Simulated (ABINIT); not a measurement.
Cu3O2:

```
Cu O
1.0
    -2.02298    2.02298    3.67362
     2.02298   -2.02298    3.67362
     2.02298    2.02298   -3.67362
Cu O
3 2
Direct
  0.00000 0.00000 0.00000
  0.75000 0.25000 0.50000
  0.25000 0.75000 0.50000
  0.50000 0.00000 0.50000
  0.00000 0.50000 0.50000
```

The cell comes from a database or a generator and needn't be the stable form of this composition.

Base run:

```yaml
Program: ABINIT 10.8.3 (patched build)
Functional: PBE
Potentials_or_basis: JTH PAW PBE v2.0
Cutoff: 707 eV
k_mesh: 9 × 9 × 9
Occupations: fermi-dirac, width 0.05 eV
Spin: no spin polarisation
```

Its results: band gap on the k mesh none (metal or under the smearing width); pressure 0.6 GPa.

Q: The run is repeated on the same cell with these changes: functional from PBE to LDA; potentials or basis from JTH PAW PBE v2.0 to JTH PAW LDA v2.0. What comes out?

A: Band gap on the k mesh none (metal or under the smearing width); pressure -11.7 GPa.

Caveats: an odd number of electrons without spin polarisation forces a metal; a magnetic or distorted state may lie lower; the run has no spin polarisation; semilocal functionals often make such compounds metallic where correlation or magnetic order opens a gap, which also shifts bond lengths.

Wall time of the runs with 5 atoms in the input: LDA band structure, 5 min on 4 MPI ranks of Arm Neoverse V1; PBE single point, 12 min on one thread of Arm Neoverse V2. Each time covers all that its run computed. The hosts were shared with other jobs.
